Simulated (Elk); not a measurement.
# BePd: spectra and momentum densities in Elk

Aim: an all-electron ground state, then a pass on a fine mesh and the responses that follow from it, each started from the saved state. Runs: reference run (Elk).

Program: Elk 11.2.3 (patched build). Level of theory: DFT LDA, all-electron APW+lo, scalar-relativistic unless said. These are calculated values, not measurements.

## 1. Starting point

Symmetry: Pm-3m, No. 221, cubic system. The conventional cell has a = 2.813 Å, b = 2.813 Å, c = 2.813 Å, α = 90.00°, β = 90.00°, γ = 90.00°. Be (site symmetry m-3m) has 8 Pd at 2.44 Å as nearest neighbours. Pd (site symmetry m-3m) is surrounded by 8 Be at 2.44 Å.

As a file:

```cif
data_structure
_symmetry_space_group_name_H-M 'Pm-3m'
_symmetry_Int_Tables_number 221
_cell_length_a 2.8130
_cell_length_b 2.8130
_cell_length_c 2.8130
_cell_angle_alpha 90.000
_cell_angle_beta 90.000
_cell_angle_gamma 90.000
_cell_volume 22.26
loop_
_atom_site_label
_atom_site_type_symbol
_atom_site_symmetry_multiplicity
_atom_site_Wyckoff_symbol
_atom_site_fract_x
_atom_site_fract_y
_atom_site_fract_z
_atom_site_occupancy
Be1 Be 1 a 0.00000 0.00000 0.00000 1
Pd1 Pd 1 b 0.50000 0.50000 0.50000 1
```

Cartesian axes are those of the input's lattice vectors. The structure goes back to a database entry.

## 2. Reference run, ground state, Elk

The input, elk.in:

```
tasks
  0

xctype
  3

rgkmax
  7.5

gmaxvr
  14.0

lmaxapw
  9

lmaxo
  7

lmaxi
  2

nrmtscf
  1.5

lradstp
  4

nempty
  5

epspot
  1e-06

epsengy
  0.0001

maxscl
  150

swidth
  0.001

sppath
  './'

avec
  5.31579958857 0.00000000000 0.00000000000
  0.00000000000 5.31579958857 0.00000000000
  0.00000000000 0.00000000000 5.31579958857

atoms
  2
  'Be.in'
  1
  0.000000000000 0.000000000000 0.000000000000   0.000 0.000 0.000
  'Pd.in'
  1
  0.500000000000 0.500000000000 0.500000000000   0.000 0.000 0.000

ngridk
  10 10 10
```

The species files are Elk's own, with muffin-tin radii of Pd 2.45, Be 1.7 bohr.

Command:

```console
OMP_NUM_THREADS=1 elk
```

The terminal shows:

```text
┌─────────────────────────────────┐
│ Elk code version 11.2.3 started │
└─────────────────────────────────┘

┌──────────────────┐
│ Current task : 0 │
└──────────────────┘

Warning(gndstate): core states of species 1 leak from the muffin-tin :   0.2061332287E-02

┌──────────────────┐
│ Elk code stopped │
└──────────────────┘
```

INFO.OUT:

```text
┌─────────────────────────┐
│ Elk code version 11.2.3 │
└─────────────────────────┘

All units are atomic (Hartree, Bohr, etc.)

┌─────────────────────────────────────────────────┐
│ Ground-state run starting from atomic densities │
└─────────────────────────────────────────────────┘

Lattice vectors :
   5.315799589       0.000000000       0.000000000
   0.000000000       5.315799589       0.000000000
   0.000000000       0.000000000       5.315799589

Reciprocal lattice vectors :
   1.181983106       0.000000000       0.000000000
   0.000000000       1.181983106       0.000000000
   0.000000000       0.000000000       1.181983106

Unit cell volume      :    150.2124043
Brillouin zone volume :    1.651329759

Muffin-tin inner radius fraction :   0.1000000000E-01

Nuclei treated as point charges

Species : 1 (Be)
 parameters loaded from : Be.in
 name : beryllium
 nuclear charge    :   -4.000000000
 electronic charge :    4.000000000
 atomic mass :    16428.20280
 muffin-tin radius :    1.700000000
 number of radial points in muffin-tin :    449
 inner part over the whole radius :   0.9953050179E-02
 number on inner part of muffin-tin    :    309
 approximate nuclear radius :   0.4290726161E-04
 number of mesh points to nuclear radius :    127
 atomic positions (lattice), magnetic fields (Cartesian) :
  1 :   0.00000000  0.00000000  0.00000000    0.00000000  0.00000000  0.00000000

Species : 2 (Pd)
 parameters loaded from : Pd.in
 name : palladium
 nuclear charge    :   -46.00000000
 electronic charge :    46.00000000
 atomic mass :    193991.7927
 muffin-tin radius :    2.450000000
 number of radial points in muffin-tin :    749
 inner part over the whole radius :   0.9748680898E-02
 number on inner part of muffin-tin    :    537
 approximate nuclear radius :   0.8586907259E-04
 number of mesh points to nuclear radius :    279
 atomic positions (lattice), magnetic fields (Cartesian) :
  1 :   0.50000000  0.50000000  0.50000000    0.00000000  0.00000000  0.00000000

Total number of atoms per unit cell :    2
Total muffin-tin volume :    82.18039863
 ratio of muffin-tin to unit cell volume :   0.5470946224

Spin treatment :
 spin-unpolarised

Number of Bravais lattice symmetries :   48
Number of crystal symmetries         :   48
Crystal has inversion symmetry
Real symmetric eigensolver will be used

k-point grid :     10    10    10
k-point offset :    0.000000000       0.000000000       0.000000000
k-point set is reduced with full crystal symmetry group
Total number of k-points :       56

Muffin-tin radius times maximum |G+k| :    7.500000000
 using average radius
Maximum |G+k| for APW functions       :    3.614457831
Maximum (1/2)|G+k|²                   :    6.532152707
Maximum |G| for potential and density :    14.00000000
Constant for pseudocharge density :    9
 order of it for each species :   16  16
 order of it for pair densities of each species (exact exchange by exxq0 0: 17) :    6  15
Radial integration step length :    4

G-vector grid sizes :     24    24    24
Number of G-vectors :     6979

Maximum angular momentum used for
 APW functions            :    9
 outer part of muffin-tin :    7
 inner part of muffin-tin :    2

Total nuclear charge    :   -50.00000000
Total core charge       :    30.00000000
Total valence charge    :    20.00000000
Total excess charge     :    0.000000000
Total electronic charge :    50.00000000

Effective Wigner radius, rₛ :   0.8951223369

Number of empty states         :     10
Total number of valence states :     21
Total number of core states    :     30

Third-order local-orbitals added for an l without core states : T
Total number of local-orbitals :     25

Exchange-correlation functional :      3     0     0
 Perdew-Wang/Ceperley-Alder, Phys. Rev. B 45, 13244 (1992)
 gradient requirement :    0
 local density approximation (LDA)

Smearing type :    3
 Fermi-Dirac
Smearing width :   0.1000000000E-02
Effective electronic temperature (K) :    315.7750248

Mixing type :    3
 Broyden mixing, J. Phys. A: Math. Gen. 17, L317 (1984)

Kohn-Sham potential initialised from atomic data

┌──────────────────────────────┐
│ Self-consistent loop started │
└──────────────────────────────┘

┌─────────────────┐
│ Loop number : 1 │
└─────────────────┘

Energies :
 Fermi                       :     0.28452400519584
 sum of occupied eigenvalues :     -3019.0368475569
 electron kinetic            :      5264.6703462148
 core electron kinetic       :      5102.9770657094
 Coulomb                     :     -10180.535013202
 Coulomb potential           :     -8123.7763986494
 nuclear-nuclear             :     -596.73343167952
 electron-nuclear            :     -11058.865389625
 Hartree                     :      1475.0638081024
 Madelung                    :     -6118.6468138771
 xc potential                :     -159.93079512226
 exchange                    :     -136.58311376170
 correlation                 :     -4.5798926002905
 electron entropic           :    -0.42425583854666E-04
 total energy                :     -5057.0277157746

Density of states at Fermi energy :    12.50107944
 (states/Hartree/unit cell)

Estimated indirect band gap :   0.4224405621E-02
 from k-point 35 to k-point 18
Estimated direct band gap   :   0.3713887163E-01
 at k-point 49

Charges :
 core                        :    30.00000000
 valence                     :    20.00000000
 interstitial                :    3.091454807
 muffin-tins (core leakage)
  species : 1 (Be)
   atom 1                    :    2.947996668     (  0.2106158084E-02)
  species : 2 (Pd)
   atom 1                    :    43.96054853     ( -0.2319052314E-05)
 total in muffin-tins        :    46.90854519
 total calculated charge     :    49.99695098
 total charge                :    50.00000000
 error                       :   0.3049024953E-02

[... loops left out ...]

┌──────────────────┐
│ Loop number : 14 │
└──────────────────┘

Energies :
 Fermi                       :     0.34601513691596
 sum of occupied eigenvalues :     -3018.8495248795
 electron kinetic            :      5278.4130237879
 core electron kinetic       :      5103.2137285725
 Coulomb                     :     -10193.241118269
 Coulomb potential           :     -8108.8121983857
 nuclear-nuclear             :     -596.73343167952
 electron-nuclear            :     -11099.826140572
 Hartree                     :      1503.3184539827
 Madelung                    :     -6138.8350190758
 xc potential                :     -188.45035028172
 exchange                    :     -137.55086852030
 correlation                 :     -4.6094873544769
 electron entropic           :    -0.10485033314123E-03
 total energy                :     -5056.9885552059

Density of states at Fermi energy :    35.15856173
 (states/Hartree/unit cell)

Estimated indirect band gap :   0.4559949214E-03
 from k-point 11 to k-point 6
Estimated direct band gap   :   0.2389047343E-01
 at k-point 43

Charges :
 core                        :    30.00000000
 valence                     :    20.00000000
 interstitial                :    2.449541152
 muffin-tins (core leakage)
  species : 1 (Be)
   atom 1                    :    2.642307196     (  0.2061332287E-02)
  species : 2 (Pd)
   atom 1                    :    44.90815165     ( -0.2320567457E-05)
 total in muffin-tins        :    47.55045885
 total calculated charge     :    49.99699351
 total charge                :    50.00000000
 error                       :   0.3006490664E-02

┌──────────────────────────────┐
│ Self-consistent loop stopped │
└──────────────────────────────┘

Warning : core states of species 1 leak from the muffin-tin :   0.2061332287E-02

Wrote STATE.OUT
```

It took 11 s on 1 thread of Arm Neoverse V1, shared host; peak memory 0.05 GiB.

No gap on this mesh.

## 3. Reference run, fine mesh, Elk

elk.in, as its differences from that of step 2:

```diff
@@ -1,3 +1,4 @@
 tasks
-  0
+  1
+  120
 
@@ -28,3 +29,3 @@
 nempty
-  5
+  8
 
@@ -37,3 +38,3 @@
 maxscl
-  150
+  1
 
@@ -41,2 +42,8 @@
   0.001
+
+lorbcnd
+  .true.
+
+nxlo
+  3
 
@@ -60,2 +67,2 @@
 ngridk
-  10 10 10
+  16 16 16
```

Command:

```console
OMP_NUM_THREADS=1 elk
```

The terminal shows:

```text
┌─────────────────────────────────┐
│ Elk code version 11.2.3 started │
└─────────────────────────────────┘

┌──────────────────┐
│ Current task : 1 │
└──────────────────┘

Warning(gndstate): core states of species 1 leak from the muffin-tin :   0.2061331785E-02

┌────────────────────┐
│ Current task : 120 │
└────────────────────┘

Info(writepmat):
 momentum matrix elements written to file PMAT.OUT

┌──────────────────┐
│ Elk code stopped │
└──────────────────┘
```

INFO.OUT:

```text
┌─────────────────────────┐
│ Elk code version 11.2.3 │
└─────────────────────────┘

All units are atomic (Hartree, Bohr, etc.)

┌──────────────────────────────────────────┐
│ Ground-state run resuming from STATE.OUT │
└──────────────────────────────────────────┘

Lattice vectors :
   5.315799589       0.000000000       0.000000000
   0.000000000       5.315799589       0.000000000
   0.000000000       0.000000000       5.315799589

Reciprocal lattice vectors :
   1.181983106       0.000000000       0.000000000
   0.000000000       1.181983106       0.000000000
   0.000000000       0.000000000       1.181983106

Unit cell volume      :    150.2124043
Brillouin zone volume :    1.651329759

Muffin-tin inner radius fraction :   0.1000000000E-01

Nuclei treated as point charges

Species : 1 (Be)
 parameters loaded from : Be.in
 name : beryllium
 nuclear charge    :   -4.000000000
 electronic charge :    4.000000000
 atomic mass :    16428.20280
 muffin-tin radius :    1.700000000
 number of radial points in muffin-tin :    449
 inner part over the whole radius :   0.9953050179E-02
 number on inner part of muffin-tin    :    309
 approximate nuclear radius :   0.4290726161E-04
 number of mesh points to nuclear radius :    127
 atomic positions (lattice), magnetic fields (Cartesian) :
  1 :   0.00000000  0.00000000  0.00000000    0.00000000  0.00000000  0.00000000

Species : 2 (Pd)
 parameters loaded from : Pd.in
 name : palladium
 nuclear charge    :   -46.00000000
 electronic charge :    46.00000000
 atomic mass :    193991.7927
 muffin-tin radius :    2.450000000
 number of radial points in muffin-tin :    749
 inner part over the whole radius :   0.9748680898E-02
 number on inner part of muffin-tin    :    537
 approximate nuclear radius :   0.8586907259E-04
 number of mesh points to nuclear radius :    279
 atomic positions (lattice), magnetic fields (Cartesian) :
  1 :   0.50000000  0.50000000  0.50000000    0.00000000  0.00000000  0.00000000

Total number of atoms per unit cell :    2
Total muffin-tin volume :    82.18039863
 ratio of muffin-tin to unit cell volume :   0.5470946224

Spin treatment :
 spin-unpolarised

Number of Bravais lattice symmetries :   48
Number of crystal symmetries         :   48
Crystal has inversion symmetry
Real symmetric eigensolver will be used

k-point grid :     16    16    16
k-point offset :    0.000000000       0.000000000       0.000000000
k-point set is reduced with full crystal symmetry group
Total number of k-points :      165

Muffin-tin radius times maximum |G+k| :    7.500000000
 using average radius
Maximum |G+k| for APW functions       :    3.614457831
Maximum (1/2)|G+k|²                   :    6.532152707
Maximum |G| for potential and density :    14.00000000
Constant for pseudocharge density :    9
 order of it for each species :   16  16
 order of it for pair densities of each species (exact exchange by exxq0 0: 17) :    6  15
Radial integration step length :    4

G-vector grid sizes :     24    24    24
Number of G-vectors :     6979

Maximum angular momentum used for
 APW functions            :    9
 outer part of muffin-tin :    7
 inner part of muffin-tin :    2

Total nuclear charge    :   -50.00000000
Total core charge       :    30.00000000
Total valence charge    :    20.00000000
Total excess charge     :    0.000000000
Total electronic charge :    50.00000000

Effective Wigner radius, rₛ :   0.8951223369

Number of empty states         :     16
Total number of valence states :     27
Total number of core states    :     30

Conduction state local-orbitals added automatically
Third-order local-orbitals added for an l without core states : F
Total number of local-orbitals :    198

Exchange-correlation functional :      3     0     0
 Perdew-Wang/Ceperley-Alder, Phys. Rev. B 45, 13244 (1992)
 gradient requirement :    0
 local density approximation (LDA)

Smearing type :    3
 Fermi-Dirac
Smearing width :   0.1000000000E-02
Effective electronic temperature (K) :    315.7750248

Mixing type :    3
 Broyden mixing, J. Phys. A: Math. Gen. 17, L317 (1984)

Potential read in from STATE.OUT

┌──────────────────────────────┐
│ Self-consistent loop started │
└──────────────────────────────┘

┌─────────────────┐
│ Loop number : 1 │
└─────────────────┘

Reached self-consistent loops maximum

Energies :
 Fermi                       :     0.34673476144224
 sum of occupied eigenvalues :     -3018.8495449250
 electron kinetic            :      5278.3415521909
 core electron kinetic       :      5103.2150702154
 Coulomb                     :     -10193.176739946
 Coulomb potential           :     -8108.9492307782
 nuclear-nuclear             :     -596.73343167952
 electron-nuclear            :     -11099.553516367
 Hartree                     :      1503.1102081003
 Madelung                    :     -6138.7021245570
 xc potential                :     -188.24186633761
 exchange                    :     -137.54358833895
 correlation                 :     -4.6092363583116
 electron entropic           :    -0.90869848749825E-04
 total energy                :     -5056.9881033224

Density of states at Fermi energy :    28.90093139
 (states/Hartree/unit cell)

Estimated indirect band gap :   0.6100683098E-03
 from k-point 103 to k-point 127
Estimated direct band gap   :   0.2255161553E-01
 at k-point 135

Charges :
 core                        :    30.00000000
 valence                     :    20.00000000
 interstitial                :    2.455807466
 muffin-tins (core leakage)
  species : 1 (Be)
   atom 1                    :    2.643638816     (  0.2061331785E-02)
  species : 2 (Pd)
   atom 1                    :    44.90055372     ( -0.2320565432E-05)
 total in muffin-tins        :    47.54419253
 total calculated charge     :    49.99697895
 total charge                :    50.00000000
 error                       :   0.3021048844E-02

┌──────────────────────────────┐
│ Self-consistent loop stopped │
└──────────────────────────────┘

Warning : core states of species 1 leak from the muffin-tin :   0.2061331785E-02
```

Run time: 9.9 s. Hardware: 1 thread of Arm Neoverse V1, shared host; peak memory 0.08 GiB.

No gap on this mesh.

## 4. Reference run, optics, Elk

elk.in, as its differences from that of step 3:

```diff
@@ -1,4 +1,3 @@
 tasks
-  1
-  120
+  121
 
@@ -38,6 +37,6 @@
 maxscl
-  1
+  150
 
 swidth
-  0.001
+  0.005
 
@@ -48,2 +47,5 @@
   3
+
+intraband
+  .true.
 
@@ -68 +70,10 @@
   16 16 16
+
+wplot
+  100 100 0
+  0.007350 0.742336
+
+optcomp
+  1 1
+  2 2
+  3 3
```

Command:

```console
OMP_NUM_THREADS=1 elk
```

Standard output:

```text
┌─────────────────────────────────┐
│ Elk code version 11.2.3 started │
└─────────────────────────────────┘

┌────────────────────┐
│ Current task : 121 │
└────────────────────┘

Info(dielectric):
 dielectric tensor written to EPSILON_ij.OUT
 optical conductivity written to SIGMA_ij.OUT
 plasma frequency written to PLASMA_ij.OUT
 for components
  i = 1, j = 1
  i = 2, j = 2
  i = 3, j = 3

┌──────────────────┐
│ Elk code stopped │
└──────────────────┘
```

It took 8.2 s on 1 thread of Arm Neoverse V1, shared host; peak memory 0.04 GiB.

Dielectric function (independent particles; smoothed further over energy, so single values depart from the program's file; independent particles, no excitons); n, R and the loss function are for light polarised along x:

| E (eV) | Re εxx | Im εxx | n | R | loss |
| --- | --- | --- | --- | --- | --- |
| 1.0 | -39.95 | 27.82 | 2.09 | 0.845 | 0.012 |
| 1.8 | -8.13 | 10.43 | 1.60 | 0.634 | 0.060 |
| 2.6 | -1.81 | 10.93 | 2.15 | 0.474 | 0.089 |
| 3.4 | -1.41 | 7.86 | 1.81 | 0.425 | 0.123 |
| 4.2 | -0.63 | 6.42 | 1.71 | 0.372 | 0.154 |
| 5.0 | 0.74 | 5.17 | 1.73 | 0.286 | 0.190 |
| 5.8 | 1.04 | 5.51 | 1.82 | 0.289 | 0.175 |
| 6.6 | 0.25 | 4.82 | 1.59 | 0.293 | 0.207 |
| 7.4 | 1.04 | 3.87 | 1.59 | 0.224 | 0.241 |
| 8.2 | 1.24 | 4.16 | 1.67 | 0.230 | 0.221 |
| 9.0 | 1.15 | 4.12 | 1.65 | 0.231 | 0.225 |
| 9.8 | 1.09 | 4.33 | 1.67 | 0.242 | 0.217 |
| 10.6 | 0.79 | 4.42 | 1.62 | 0.256 | 0.219 |
| 11.4 | 0.04 | 4.95 | 1.58 | 0.306 | 0.202 |
| 12.2 | -1.31 | 3.93 | 1.19 | 0.367 | 0.229 |
| 13.0 | -1.32 | 2.75 | 0.93 | 0.370 | 0.296 |
| 13.8 | -0.77 | 1.84 | 0.78 | 0.313 | 0.464 |
| 14.6 | -0.29 | 1.84 | 0.89 | 0.235 | 0.530 |
| 15.4 | -0.02 | 1.82 | 0.95 | 0.195 | 0.549 |
| 16.2 | -0.09 | 1.87 | 0.94 | 0.207 | 0.533 |
| 17.0 | -0.25 | 1.78 | 0.88 | 0.228 | 0.551 |
| 17.8 | -0.01 | 1.47 | 0.85 | 0.181 | 0.682 |
| 18.6 | -0.04 | 1.64 | 0.89 | 0.193 | 0.608 |
| 19.4 | -0.30 | 1.41 | 0.75 | 0.236 | 0.680 |

## 5. Reference run, nesting, Elk

elk.in, as its differences from that of step 4:

```diff
@@ -1,3 +1,4 @@
 tasks
-  121
+  105
+  10
 
@@ -48,5 +49,2 @@
 
-intraband
-  .true.
-
 sppath
@@ -72,8 +70,3 @@
 wplot
-  100 100 0
-  0.007350 0.742336
-
-optcomp
-  1 1
-  2 2
-  3 3
+  120 100 1
+  -0.3 0.3
```

Command:

```console
OMP_NUM_THREADS=1 elk
```

The terminal shows:

```text
┌─────────────────────────────────┐
│ Elk code version 11.2.3 started │
└─────────────────────────────────┘

┌────────────────────┐
│ Current task : 105 │
└────────────────────┘

Info(nesting):
 Nesting function N(q) written to NEST3D.OUT for plotting

 Total integrated nesting per unit volume written to NESTING.OUT

┌───────────────────┐
│ Current task : 10 │
└───────────────────┘

Info(writedos):
 Total density of states written to TDOS.OUT

 Partial density of states written to PDOS_Sss_Aaaaa.OUT
 for all species and atoms

 Spin-quantisation axis :    0.000000000       0.000000000       1.000000000

 Eigenvalues of a random matrix symmetrised with the site
 symmetries in the Yₗₘ basis written to ELMIREP.OUT for all
 species and atoms. Degenerate eigenvalues correspond to
 irreducible representations of each site symmetry group

 Interstitial density of states written to IDOS.OUT

 Fermi energy is at zero in plots

 DOS units are states/Hartree/unit cell

┌──────────────────┐
│ Elk code stopped │
└──────────────────┘
```

Run time: 17 s. Hardware: 1 thread of Arm Neoverse V1, shared host; peak memory 0.1 GiB.

Nesting function over its mean along lines of the zone:

| line | values |
| --- | --- |
| Γ–X | 3.87 2.52 1.98 1.58 1.63 1.67 1.59 1.39 1.45 |
| X–M | 1.45 1.24 1.16 1.09 0.98 0.97 1.05 1.21 1.43 |
| M–Γ | 1.43 1.18 1.04 0.97 0.95 1.05 1.38 2.28 3.87 |
| Γ–R | 3.87 1.90 0.89 0.70 0.64 0.79 1.16 1.48 1.62 |
| R–X | 1.62 1.52 1.30 1.05 0.89 0.86 0.87 1.26 1.45 |
| R–M | 1.62 1.57 1.43 1.28 1.16 1.12 1.15 1.25 1.43 |

## 6. Reference run, loss at finite q, Elk

elk.in, as its differences from that of step 5:

```diff
@@ -1,4 +1,3 @@
 tasks
-  105
-  10
+  320
 
@@ -49,2 +48,11 @@
 
+emaxrf
+  1.135
+
+fxctype
+  1
+
+gmaxrf
+  1.8
+
 sppath
@@ -67,6 +75,9 @@
 ngridk
-  16 16 16
+  8 8 8
 
 wplot
-  120 100 1
-  -0.3 0.3
+  100 100 0
+  0.007350 0.742336
+
+vecql
+  0.1250000000 0.1250000000 0.0000000000
```

Command:

```console
OMP_NUM_THREADS=1 elk
```

The terminal shows:

```text
┌─────────────────────────────────┐
│ Elk code version 11.2.3 started │
└─────────────────────────────────┘

┌────────────────────┐
│ Current task : 320 │
└────────────────────┘

Info(tddftlr):
 Dielectric tensor written to EPSILON_TDDFT.OUT
 Inverse written to EPSINV_TDDFT.OUT
 q-vector (lattice coordinates) :
  0.1250000000      0.1250000000       0.000000000
 q-vector length :   0.2089470673

┌──────────────────┐
│ Elk code stopped │
└──────────────────┘
```

Run time: 32 s. Hardware: 1 thread of Arm Neoverse V1, shared host; peak memory 0.04 GiB.

Loss function at q = 0.395 1/Å (random-phase approximation with local fields):

(E (eV), −Im 1/ε): (0.4, 0.009), (1.2, 0.013), (2.2, 0.029), (3.0, 0.046), (3.8, 0.074), (4.6, 0.216), (5.6, 0.140), (6.4, 0.173), (7.2, 0.174), (8.0, 0.235), (9.0, 0.258), (9.8, 0.265), (10.6, 0.245), (11.4, 0.226), (12.4, 0.266), (13.2, 0.357), (14.0, 0.453), (14.8, 0.578), (15.8, 0.527), (16.6, 0.598), (17.4, 0.611), (18.2, 0.646), (19.2, 0.695), (20.0, 0.830)

(Part 1 of 2 ends here.)
